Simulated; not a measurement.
# ZnSb2O: from a guess to a relaxed structure, part 2 of 2

The task: take a trial cell of ZnSb2O to zero force and stress.

DFT PBE, scalar-relativistic, plane waves, PAW.

**4. Relaxation on the finer mesh**

The end of the coarse run is made exact in the group found at a tolerance of 0.06 Å and reduced to its primitive cell.

input.yaml reads:

```yaml
crystal:
  lattice:
    - [3.226156757, 0.0, 0.0]
    - [0.0, 3.226156757, 0.0]
    - [0.0, 0.0, 7.2098683721]
  atoms:
    - { symbol: Zn, position: [0.5, 0.5, 0.5] }
    - { symbol: Sb, position: [0.0, 0.0, 0.7973618988] }
    - { symbol: Sb, position: [0.0, 0.0, 0.2026381012] }
    - { symbol: O, position: [0.5, 0.5, 0.0] }
basis:
  ecutwfc: 420
kpoints:
  mp_grid: { grid: [14, 14, 8] }
hamiltonian:
  xc: pbe
scf:
  occupations: { method: gaussian, width: 0.1 }
output:
  forces: true
  stress: true
  eigenvalues: true
relax:
  adjacent_minimum: "off"
  f_tol: 0.01
  max_steps: 80
  cell: { stress_tol: 0.05 }
```

On the command line:

```console
$ dft run input.yaml --threads 1 --pin off --max-ram 2560MiB --backend cpu --events-out ev --progress --plain --runs-dir out
```

Standard output:

```text
Warning: RAYON_NUM_THREADS=1 ignored (pool sized by the plan → 1); use --threads N
Engine: dft, x86_64-unknown-linux-gnu
Pseudopotentials: kind: paw
Pseudopotential: Zn, paw, valence charge 12, recommended cutoff 420 eV (normal), Zn.paw
Pseudopotential: Sb, paw, valence charge 15, recommended cutoff 420 eV (normal), Sb.paw
Pseudopotential: O, paw, valence charge 6, recommended cutoff 420 eV (normal), O.paw
Functional definition: PBE
  parameter kappa = 0.804
  parameter beta = 0.06672455060314922
  exchange = pbe_x(kappa = kappa, mu = beta*pi^2/3)
  correlation = pbe_c(beta = beta)
Crystal: 4 atoms, lattice volume = 75.041 Å³
Basis set: ecut = 420 eV, 1449 PW (Γ), exchange–correlation on 48×48×100 points (8 copies of the dense FFT grid, shifted against one another)
Bands: 29, of which v1, the nominal top of the filled ones, is band 24 counted from 1 (23 counted from 0)
Symmetry: 16 space group operations
Space group: P4/mmm (ITA 123), of the structure as read, at distance tolerance 4.2e-5 Å
k-points: 180 of 1568
Non-local potential: Zn, projectors of the file, l = 0: 2, l = 1: 2, l = 2: 3, l = 3: 1
Non-local potential: Sb, projectors of the file, l = 0: 2, l = 1: 2, l = 2: 2, l = 3: 2
Non-local potential: O, projectors of the file, l = 0: 2, l = 1: 2, l = 2: 1
PAW form: soft (Blöchl's): semilocal exchange-correlation on the pseudo side does not see the compensation charge
PAW one-centre angular grid: Zn, 590 points (default); XC on 64 Gauss nodes
PAW one-centre angular grid: Sb, 590 points (default); XC on 64 Gauss nodes
PAW one-centre angular grid: O, 110 points (default); XC on 64 Gauss nodes
Initial density: superposition of atomic densities (neutral atoms: chi_scale 0, normalization atom), corrected by the library's trained network
Initial wavefunctions: pseudopotential atomic-orbital guess
Functional: x = pbe(κ = 0.804, μ = 0.2195149727645171), c = pbe(β = 0.06672455060314922)
SCF iter   1: F=—  HF=-16852.599133 eV  |F-HF|=—  |Δ(HF+E_count)|=         —  Δρ=5.03e-3  dr2=3.78e-2  ethr=1.77e-3  ⟨swp⟩=6.5  Hψ=23501  notcnv=0
preconditioner: auto → Kerker (q_TF=auto, 2.532 Å⁻¹)  [metal: Δε(μ)=0.029 eV  Ē_g=18.830 eV  σ=0.100 eV  W_gap=0.16  n_scr=16 (ndim 8)  ℏωp=29.7 eV  f_vac=0.000  D(μ)=1.60/eV (n_scr^D=8)]
SCF iter   2: F=—  HF=-16852.595109 eV  |F-HF|=—  |Δ(HF+E_count)|=   4.02e-3  Δρ=2.44e-3  dr2=1.20e-2  ethr=7.87e-5  ⟨swp⟩=1.0  Hψ=6664  notcnv=0
SCF iter   3: F=—  HF=-16852.594075 eV  |F-HF|=—  |Δ(HF+E_count)|=   1.03e-3  Δρ=7.47e-4  dr2=6.96e-4  ethr=2.50e-5  ⟨swp⟩=1.6  Hψ=5281  notcnv=0
SCF iter   4: F=—  HF=-16852.593925 eV  |F-HF|=—  |Δ(HF+E_count)|=   1.51e-4  Δρ=4.01e-4  dr2=2.82e-4  ethr=1.45e-6  ⟨swp⟩=2.0  Hψ=6390  notcnv=0
SCF iter   5: F=—  HF=-16852.593872 eV  |F-HF|=—  |Δ(HF+E_count)|=   5.29e-5  Δρ=2.02e-4  dr2=4.26e-5  ethr=5.87e-7  ⟨swp⟩=2.0  Hψ=7043  notcnv=0
SCF iter   6: F=—  HF=-16852.593834 eV  |F-HF|=—  |Δ(HF+E_count)|=   3.83e-5  Δρ=7.56e-5  dr2=4.26e-6  ethr=8.88e-8  ⟨swp⟩=2.0  Hψ=7145  notcnv=0
SCF iter   7: F=—  HF=-16852.593834 eV  |F-HF|=—  |Δ(HF+E_count)|=   3.03e-7  Δρ=2.45e-5  dr2=4.02e-7  ethr=8.88e-9  ⟨swp⟩=2.0  Hψ=9358  notcnv=0
SCF iter   8: F=-16852.593834 eV  HF=-16852.593834 eV  |F-HF|=1.51e-8  |Δ(HF+E_count)|=   9.02e-8  Δρ=5.52e-6  dr2=2.43e-8  ethr=2.08e-10  ⟨swp⟩=7.7  Hψ=24804  notcnv=0
SCF 1 converged in 8 iterations: F = -16852.593834 eV  dr2 = 2.43e-8
relax step   1: F+E_penalty+E_count = -16852.59383376 eV  Δ(F+E_penalty+E_count) = +0.000e0 eV  max|allowed force component| = 3.119e-1 eV/Å  Δτ_max = 0.0000 Å  P = -0.084 GPa  Ω = 75.041 Å³  (8 SCF iters, dr2 threshold 1.00e-7 eV, accepted)
Crystal: 4 atoms, lattice volume = 74.704 Å³
Basis set: ecut = 420 eV, 1441 PW (Γ), exchange–correlation on 48×48×100 points (8 copies of the dense FFT grid, shifted against one another)
Initial density: handed on by an earlier stage of this run
Initial wavefunctions: those handed on with the density
iter 1 solved again at ethr=8.25e-5 eV; its pass at ethr=3.10e-3 eV (dr2=3.96e-2 eV) is discarded
SCF iter   1: F=—  HF=-16852.605777 eV  |F-HF|=—  |Δ(HF+E_count)|=         —  Δρ=5.63e-3  dr2=4.57e-2  ethr=8.25e-5  ⟨swp⟩=1.6  Hψ=24527  notcnv=0
preconditioner: auto → Kerker (q_TF=auto, 2.534 Å⁻¹)  [metal: Δε(μ)=0.017 eV  Ē_g=18.800 eV  σ=0.100 eV  W_gap=0.10  n_scr=16 (ndim 8)  ℏωp=29.8 eV  f_vac=0.000  D(μ)=1.42/eV (n_scr^D=4)]
SCF iter   2: F=—  HF=-16852.602074 eV  |F-HF|=—  |Δ(HF+E_count)|=   3.70e-3  Δρ=3.11e-3  dr2=1.73e-2  ethr=8.25e-5  ⟨swp⟩=1.0  Hψ=5220  notcnv=0
SCF iter   3: F=—  HF=-16852.600165 eV  |F-HF|=—  |Δ(HF+E_count)|=   1.91e-3  Δρ=1.09e-3  dr2=8.65e-4  ethr=3.61e-5  ⟨swp⟩=1.9  Hψ=5643  notcnv=0
SCF iter   4: F=—  HF=-16852.599893 eV  |F-HF|=—  |Δ(HF+E_count)|=   2.72e-4  Δρ=6.35e-4  dr2=4.05e-4  ethr=1.80e-6  ⟨swp⟩=2.0  Hψ=7075  notcnv=0
SCF iter   5: F=—  HF=-16852.599789 eV  |F-HF|=—  |Δ(HF+E_count)|=   1.05e-4  Δρ=1.68e-4  dr2=4.94e-5  ethr=8.43e-7  ⟨swp⟩=2.0  Hψ=6826  notcnv=0
SCF iter   6: F=—  HF=-16852.599761 eV  |F-HF|=—  |Δ(HF+E_count)|=   2.76e-5  Δρ=3.82e-5  dr2=3.48e-6  ethr=1.03e-7  ⟨swp⟩=2.0  Hψ=6918  notcnv=0
SCF iter   7: F=-16852.599761 eV  HF=-16852.599761 eV  |F-HF|=1.60e-7  |Δ(HF+E_count)|=   3.03e-7  Δρ=1.23e-5  dr2=2.52e-7  ethr=8.33e-10  ⟨swp⟩=4.3  Hψ=22509  notcnv=0
SCF 2 converged in 7 iterations: F = -16852.599761 eV  dr2 = 2.52e-7
relax step   2: F+E_penalty+E_count = -16852.59976072 eV  Δ(F+E_penalty+E_count) = -5.927e-3 eV  max|allowed force component| = 2.438e-1 eV/Å  Δτ_max = 0.0846 Å  P = -1.106 GPa  Ω = 74.704 Å³  energy of the carried Pulay correction = +4.513e-4 eV  (7 SCF iters, dr2 threshold 4.00e-7 eV, accepted)
Crystal: 4 atoms, lattice volume = 74.143 Å³
Basis set: ecut = 420 eV, 1433 PW (Γ), exchange–correlation on 48×48×100 points (8 copies of the dense FFT grid, shifted against one another)
iter 1 solved again at ethr=3.64e-6 eV; its pass at ethr=3.10e-3 eV (dr2=1.75e-3 eV) is discarded
SCF iter   1: F=—  HF=-16852.611608 eV  |F-HF|=—  |Δ(HF+E_count)|=         —  Δρ=1.57e-3  dr2=1.64e-3  ethr=3.64e-6  ⟨swp⟩=2.9  Hψ=27684  notcnv=0
preconditioner: auto → Kerker (q_TF=auto, 2.538 Å⁻¹)  [metal: Δε(μ)=0.018 eV  Ē_g=18.868 eV  σ=0.100 eV  W_gap=0.10  n_scr=16 (ndim 8)  ℏωp=29.9 eV  f_vac=0.000  D(μ)=1.60/eV (n_scr^D=8)]
SCF iter   2: F=—  HF=-16852.611418 eV  |F-HF|=—  |Δ(HF+E_count)|=   1.90e-4  Δρ=9.35e-4  dr2=7.15e-4  ethr=3.41e-6  ⟨swp⟩=1.0  Hψ=5220  notcnv=0
SCF iter   3: F=—  HF=-16852.611372 eV  |F-HF|=—  |Δ(HF+E_count)|=   4.62e-5  Δρ=5.76e-4  dr2=2.12e-4  ethr=1.49e-6  ⟨swp⟩=2.1  Hψ=7336  notcnv=0
SCF iter   4: F=—  HF=-16852.611264 eV  |F-HF|=—  |Δ(HF+E_count)|=   1.08e-4  Δρ=1.48e-4  dr2=3.28e-5  ethr=4.41e-7  ⟨swp⟩=2.0  Hψ=6552  notcnv=0
SCF iter   5: F=—  HF=-16852.611262 eV  |F-HF|=—  |Δ(HF+E_count)|=   1.86e-6  Δρ=3.96e-5  dr2=2.59e-6  ethr=6.84e-8  ⟨swp⟩=1.5  Hψ=6056  notcnv=0
SCF iter   6: F=-16852.611262 eV  HF=-16852.611262 eV  |F-HF|=1.72e-7  |Δ(HF+E_count)|=   1.10e-7  Δρ=1.34e-5  dr2=2.40e-7  ethr=8.33e-10  ⟨swp⟩=3.5  Hψ=20469  notcnv=0
SCF 3 converged in 6 iterations: F = -16852.611262 eV  dr2 = 2.40e-7
relax step   3: F+E_penalty+E_count = -16852.61126211 eV  Δ(F+E_penalty+E_count) = -1.150e-2 eV  max|allowed force component| = 2.056e-2 eV/Å  Δτ_max = 0.0320 Å  P = -0.089 GPa  Ω = 74.143 Å³  energy of the carried Pulay correction = +1.208e-3 eV  (6 SCF iters, dr2 threshold 4.00e-7 eV, accepted)
Crystal: 4 atoms, lattice volume = 74.098 Å³
iter 1 solved again at ethr=6.59e-8 eV; its pass at ethr=3.10e-3 eV (dr2=3.16e-5 eV) is discarded
SCF iter   1: F=—  HF=-16852.611420 eV  |F-HF|=—  |Δ(HF+E_count)|=         —  Δρ=2.03e-4  dr2=3.37e-5  ethr=6.59e-8  ⟨swp⟩=2.3  Hψ=25405  notcnv=0
preconditioner: auto → Kerker (q_TF=auto, 2.538 Å⁻¹)  [metal: Δε(μ)=0.014 eV  Ē_g=18.863 eV  σ=0.100 eV  W_gap=0.08  n_scr=16 (ndim 8)  ℏωp=29.9 eV  f_vac=0.000  D(μ)=1.60/eV (n_scr^D=8)]
SCF iter   2: F=—  HF=-16852.611400 eV  |F-HF|=—  |Δ(HF+E_count)|=   1.98e-5  Δρ=1.14e-4  dr2=1.19e-5  ethr=6.59e-8  ⟨swp⟩=1.0  Hψ=5220  notcnv=0
SCF iter   3: F=—  HF=-16852.611399 eV  |F-HF|=—  |Δ(HF+E_count)|=   1.14e-6  Δρ=6.35e-5  dr2=1.88e-6  ethr=2.48e-8  ⟨swp⟩=2.1  Hψ=7307  notcnv=0
SCF iter   4: F=—  HF=-16852.611398 eV  |F-HF|=—  |Δ(HF+E_count)|=   1.08e-6  Δρ=1.70e-5  dr2=2.80e-7  ethr=3.92e-9  ⟨swp⟩=2.0  Hψ=6858  notcnv=0
iter 5 did not close the SCF: its close was put off for the readings that it lacked (scf_convergence_deferred on its scf_iter line)
SCF iter   5: F=-16852.611398 eV  HF=-16852.611398 eV  |F-HF|=1.76e-8  |Δ(HF+E_count)|=   2.65e-8  Δρ=5.36e-6  dr2=2.66e-8  ethr=5.84e-10  ⟨swp⟩=2.3  Hψ=7220  notcnv=0
SCF iter   6: F=-16852.611398 eV  HF=-16852.611398 eV  |F-HF|=4.91e-10  |Δ(HF+E_count)|=   2.61e-9  Δρ=1.23e-6  dr2=1.16e-9  ethr=5.54e-11  ⟨swp⟩=3.0  Hψ=19212  notcnv=0
SCF 4 converged in 6 iterations: F = -16852.611398 eV  dr2 = 1.16e-9
relax step   4: F+E_penalty+E_count = -16852.61139790 eV  Δ(F+E_penalty+E_count) = -1.358e-4 eV  max|allowed force component| = 2.165e-3 eV/Å  Δτ_max = 0.0029 Å  P = +0.006 GPa  Ω = 74.098 Å³  energy of the carried Pulay correction = +1.268e-3 eV  (6 SCF iters, dr2 threshold 4.25e-8 eV, accepted)
Initial wavefunctions: pseudopotential atomic-orbital guess (no wavefunctions were taken with the density)
iter 1 solved again at ethr=2.06e-7 eV; its pass at ethr=3.10e-3 eV (dr2=9.88e-5 eV) is discarded
SCF iter   1: F=—  HF=-16852.610189 eV  |F-HF|=—  |Δ(HF+E_count)|=         —  Δρ=5.82e-5  dr2=4.77e-7  ethr=2.06e-7  ⟨swp⟩=3.0  Hψ=36727  notcnv=0
preconditioner: auto → Kerker (q_TF=auto, 2.538 Å⁻¹)  [metal: Δε(μ)=0.013 eV  Ē_g=18.863 eV  σ=0.100 eV  W_gap=0.07  n_scr=16 (ndim 8)  ℏωp=29.9 eV  f_vac=0.000  D(μ)=1.60/eV (n_scr^D=8)]
SCF iter   2: F=—  HF=-16852.610175 eV  |F-HF|=—  |Δ(HF+E_count)|=   1.40e-5  Δρ=3.39e-5  dr2=2.17e-7  ethr=9.95e-10  ⟨swp⟩=2.1  Hψ=8402  notcnv=0
SCF iter   3: F=—  HF=-16852.610175 eV  |F-HF|=—  |Δ(HF+E_count)|=   1.42e-7  Δρ=1.03e-5  dr2=1.02e-8  ethr=4.53e-10  ⟨swp⟩=2.0  Hψ=7654  notcnv=0
SCF iter   4: F=—  HF=-16852.610175 eV  |F-HF|=—  |Δ(HF+E_count)|=   9.32e-9  Δρ=2.72e-6  dr2=4.29e-9  ethr=2.13e-11  ⟨swp⟩=2.0  Hψ=7757  notcnv=0
SCF iter   5: F=—  HF=-16852.610175 eV  |F-HF|=—  |Δ(HF+E_count)|=  2.04e-10  Δρ=5.85e-7  dr2=1.18e-10  ethr=8.93e-12  ⟨swp⟩=2.0  Hψ=6451  notcnv=0
SCF iter   6: F=-16852.610175 eV  HF=-16852.610175 eV  |F-HF|=0.00e0  |Δ(HF+E_count)|=  1.89e-10  Δρ=1.91e-7  dr2=1.27e-11  ethr=1.00e-12  ⟨swp⟩=5.0  Hψ=18979  notcnv=0
SCF 5 converged in 6 iterations: F = -16852.610175 eV  dr2 = 1.27e-11
relax step   5: F+E_penalty+E_count = -16852.61017534 eV  Δ(F+E_penalty+E_count) = +1.223e-3 eV  max|allowed force component| = 1.985e-3 eV/Å  Δτ_max = 0.0000 Å  P = -0.013 GPa  Ω = 74.098 Å³  stress off target by 2.19e-2 GPa  SCF on the basis re-selected at this cell (its energy is not comparable with the rows above)  (6 SCF iters)
basis re-selected at this cell: Δ(F+E_penalty+E_count) = +1.223e-3 eV, ΔP = -0.019 GPa vs the last step (what re-selecting the basis moved, of the pressure what is left beyond the Pulay correction that the steps carried, after the strain that the cell walked since its last selection, with what the two solves' SCF thresholds leave and, on support functions, any second-order correction that the steps lacked; it is no measure of the basis error at this ecutwfc). This SCF's stress stands 2.19e-2 GPa from its target on what of the cell is left free (relax.cell.stress_tol is 5.00e-2 GPa) and its largest allowed force component is 1.98e-3 eV/Å (relax.f_tol is 1.00e-2 eV/Å): within both
SCF converged after 6 iterations
Free energy (F): -16852.610175 eV
Harris-Foulkes:  -16852.610175 eV  (|F-HF|=0.00e0)
Internal energy: -16852.602200 eV  (E = F + TS)
E sigma→0 (E₀):  -16852.606187 eV
Entropy (-TS):   -0.007976 eV (-1.994 meV/atom)
Fermi energy:    11.455982 eV
--- Per-component energies (eV) ---
  E_band       = -219.903967
  E_kinetic    = 715.369214
  E_local      = -4571.609884  (includes V_loc(G=0)·N_el)
  E_nonlocal   = 1383.001523
  E_hartree    = 2002.099250
  E_xc         = -487.518200
  E_vxc        = -337.949878  (∫ρ·V_xc dr)
  E_paw        = -11131.365469  (= ΣΔE_a)
  E_vpaw       = -1412.915311  (= ΣTr[D̂ρ^β])
  E_aug_tail   = 0.001920  (compensation charges beyond the density's cutoff)
  E_ewald      = -4762.580554
  E_smearing   = -0.007976  (= −TS)
  E_closure    = -0.000000  (closes the sum)
  Σ components = -16852.610175   (vs F -16852.610175, Δ=0.00e0)
--- Forces (eV/Å), atoms counted from 1 ---
  atom   1  Zn     0.00000000    -0.00000000     0.00000000
  atom   2  Sb     0.00000000     0.00000000    -0.00198484
  atom   3  Sb    -0.00000000     0.00000000     0.00198484
  atom   4  O     -0.00000000     0.00000000     0.00000000
  max |Σ_I F_I| component: 1.26e-29 eV/Å
--- Stress (GPa, compression-positive) ---
       -0.008999       0.000000       0.000000
        0.000000      -0.008999       0.000000
        0.000000       0.000000      -0.021888
  P = ⅓ Tr σ = -0.0133 GPa (-0.133 kbar)
--- Band table (eV; the first three rows and the last of 180) ---
  k-point 0: bands = ["-18.1069", "-18.1025", "-18.0917", "-17.9932", "-17.9932", "-17.9868", "-17.9708", "-17.9681", "-17.9618", "-17.9618", "-6.5201", "0.1539", "0.4578", "4.1013", "4.1340", "4.3585", "4.3585", "4.4542", "5.7710", "8.5811", "8.6940", "8.6940", "13.1268", "13.2750", "14.7781", "14.7781", "15.2006", "15.2006", "17.6490"]
  k-point 1: bands = ["-18.1069", "-18.1025", "-18.0912", "-17.9931", "-17.9931", "-17.9873", "-17.9708", "-17.9681", "-17.9619", "-17.9619", "-6.5193", "0.0554", "0.5600", "4.1013", "4.1329", "4.3583", "4.3583", "4.4542", "5.8249", "8.5530", "8.6965", "8.6965", "12.1499", "14.4088", "14.6659", "14.6659", "15.3197", "15.3197", "17.6787"]
  k-point 2: bands = ["-18.1068", "-18.1026", "-18.0902", "-17.9929", "-17.9929", "-17.9884", "-17.9708", "-17.9681", "-17.9621", "-17.9621", "-6.5176", "-0.0896", "0.7136", "4.1013", "4.1303", "4.3578", "4.3578", "4.4542", "5.9689", "8.4686", "8.7029", "8.7029", "11.3310", "14.4932", "14.4932", "15.5091", "15.5091", "15.6935", "17.7645"]
  k-point 179: bands = ["-18.0451", "-18.0378", "-18.0287", "-18.0266", "-18.0266", "-17.9921", "-17.9921", "-17.9326", "-17.9305", "-17.9254", "-5.5797", "3.6382", "3.7897", "4.0832", "4.0832", "4.3759", "4.5769", "5.5905", "6.0147", "6.0147", "8.1448", "8.1448", "8.3108", "11.1006", "11.1532", "11.4956", "11.4956", "13.7170", "13.8589"]
--- Relaxed structure (4 steps of the walk, 4 accepted, 1 SCFs on fresh bases) ---
  F+E_penalty+E_count = -16852.61017534 eV   max|allowed force component| = 1.985e-3 eV/Å   (the final SCF, on the basis selected at the relaxed cell)
  cell:  # Å, volume = 74.0983 Å³
    - [3.2089012013868037, -1.473080663812844e-34, 0.0]
    - [-1.473080663812844e-34, 3.2089012013868037, 0.0]
    - [0.0, 0.0, 7.196076038919962]
  atoms:
    - { symbol: Zn, position: [0.49999999999999994, 0.49999999999999994, 0.4999999999999999] }
    - { symbol: Sb, position: [2.95921606999529e-34, 6.622674262243202e-35, 0.7904803492762712] }
    - { symbol: Sb, position: [3.1177871438799863e-34, 3.6378069891195055e-35, 0.2095196507237287] }
    - { symbol: O, position: [0.49999999999999994, 0.49999999999999994, 1.50377526541405e-20] }
```

Wall time 1.8 min (1 thread of Intel Xeon at 2.70GHz, shared host); peak memory 0.62 GiB.

The steps of the relaxation:

```
step  E - E(step 1) (eV/cell)  largest force component (eV/Å)  pressure (GPa)  volume (Å³)
   1                   0.0000                          0.3119           -0.08        75.04
   2                  -0.0059                          0.2438           -1.11        74.70
   3                  -0.0174                          0.0206           -0.09        74.14
   4                  -0.0176                          0.0022            0.01        74.10
   5                  -0.0163                          0.0020           -0.01        74.10
```

Step 1 is the start. Step 5 repeats the geometry before it on a plane-wave basis chosen anew for that cell, so its energy need not be comparable with the rows above.

|  | before | after | change |
| --- | --- | --- | --- |
| a (Å) | 3.226 | 3.209 | -0.5 % |
| b (Å) | 3.226 | 3.209 | -0.5 % |
| c (Å) | 7.210 | 7.196 | -0.2 % |
| volume (Å³/atom) | 18.76 | 18.52 | -1.3 % |
| shortest distance (Å) | 2.709 | 2.724 | +0.6 % |
| space group (0.01 Å) | P4/mmm | P4/mmm | same |

Forces and stress were held to the start's 16 operations: a distortion of lower symmetry was not tested.

**5. What came out**

This closing draws on all 2 parts. Changes of volume or cell count from the first structure of part 1.

| quantity | value |
| --- | --- |
| symmetry at the end (tolerance 0.05 Å) | space group P4/mmm (No. 123) |
| conventional cell | a = 3.209 Å, b = 3.209 Å, c = 7.196 Å, α = 90.00°, β = 90.00°, γ = 90.00° |
| volume | 18.52 Å³/atom |
| energy over the elements (uncorrected; H, N, O, F and Cl as molecules) | +0.09 eV/atom |
| gap on the mesh | none (metal) |

**Reading.** The space group P4/mmm (No. 123) is kept, and the volume per atom shrinks by 1.3 % from the first guess. With a positive formation energy it can't be a ground state. No finished test with a distortion of lower symmetry is shown, so the end may be a saddle point. The runs treat Sb without spin-orbit coupling.
